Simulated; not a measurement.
# SrCa: from a guess to a relaxed structure

Where does this trial cell of SrCa go when cell and atoms are let free?

Program: an electronic-structure code. Level of theory: DFT PBE, scalar-relativistic, plane waves, PAW. These are calculated values, not measurements.

2 further runs of the same task are left out: 1 that didn't finish, 1 set aside as unsound or not needed.

## (1) Starting point

It takes space group Pmm2 (No. 25, orthorhombic). The conventional cell has a = 4.128 Å, b = 6.789 Å, c = 17.000 Å, α = 90.00°, β = 90.00°, γ = 90.00°. Sr (site symmetry mm2) is surrounded by 2 Sr at 4.13 Å and 2 Ca at 4.15 Å. Around Ca (site symmetry mm2) lie 2 Ca at 4.13 Å and 2 Sr at 4.15 Å.

Structure file:

```
CELL_PARAMETERS angstrom
4.12834 0.00000 0.00000
0.00000 6.78874 0.00000
0.00000 0.00000 17.00000
ATOMIC_POSITIONS crystal
Sr 0.00000 0.50000 0.57010
Ca 0.00000 0.00000 0.42990
```

The cell is invented: thin slice cut from a crystal along (100). Its size is a rough estimate.

It is a sheet, periodic along a and b, with vacuum along c; volumes and pressures of the box carry no meaning, and space groups named for it are those of the box.

## (2) Probe: one point on a coarse mesh

File input.yaml:

```yaml
crystal:
  lattice:
    - [4.128338, 0.0, 0.0]
    - [0.0, 6.788745, 0.0]
    - [0.0, 0.0, 17.0]
  atoms:
    - { symbol: Sr, position: [0.0, 0.5, 0.57010285] }
    - { symbol: Ca, position: [0.0, 0.0, 0.42989715] }
  periodic: [true, true, false]
basis:
  ecutwfc: 420
kpoints:
  mp_grid: { grid: [4, 4, 1] }
hamiltonian:
  xc: pbe
scf:
  occupations: { method: gaussian, width: 0.1 }
  lower_state_search: "off"
output:
  forces: true
  stress: true
  eigenvalues: true
```

The run is started by

```bash
$ dft run input.yaml --threads 1 --pin off --max-ram 2560MiB --backend cpu --events-out ev --progress --plain --runs-dir out
```

The program printed, cut to the lines that bear on the results:

```text
[...]
SCF converged after 8 iterations
Free energy (F): -5359.048082 eV
[...]
E sigma→0 (E₀):  -5359.038859 eV
Entropy (-TS):   -0.018446 eV (-9.223 meV/atom)
Fermi energy:    -2.686802 eV
[...]
--- Forces (eV/Å), atoms counted from 1 ---
  atom   1  Sr     0.00000000     0.00000000    -0.14346651
  atom   2  Ca     0.00000000     0.00000000     0.14341880
[...]
--- 2D stress c σ (N/m, compression-positive) ---
       -0.393535       0.000000       0.000000
        0.000000      -0.734453       0.000000
        0.000000       0.000000       0.000000
  P = ½ c Tr σ = -0.5640 N/m
--- Band table (eV; the first three rows and the last of 9) ---
  k-point 0: bands = ["-46.2261", "-40.2848", "-27.2139", "-27.1853", "-27.0823", "-22.2863", "-22.2332", "-22.1117", "-5.3071", "-3.7024", "-2.4079", "-2.3533", "-2.1013", "-1.8951"]
[...]
```

Run time: 20 s. Hardware: 1 thread of Arm Neoverse N1, shared host; peak memory 0.59 GiB.

From the probe: largest force 0.14 eV/Å, gap on this mesh none (metal). A guess like this is first relaxed loosely on the coarse mesh.

(Part 1 of 4 ends here.)
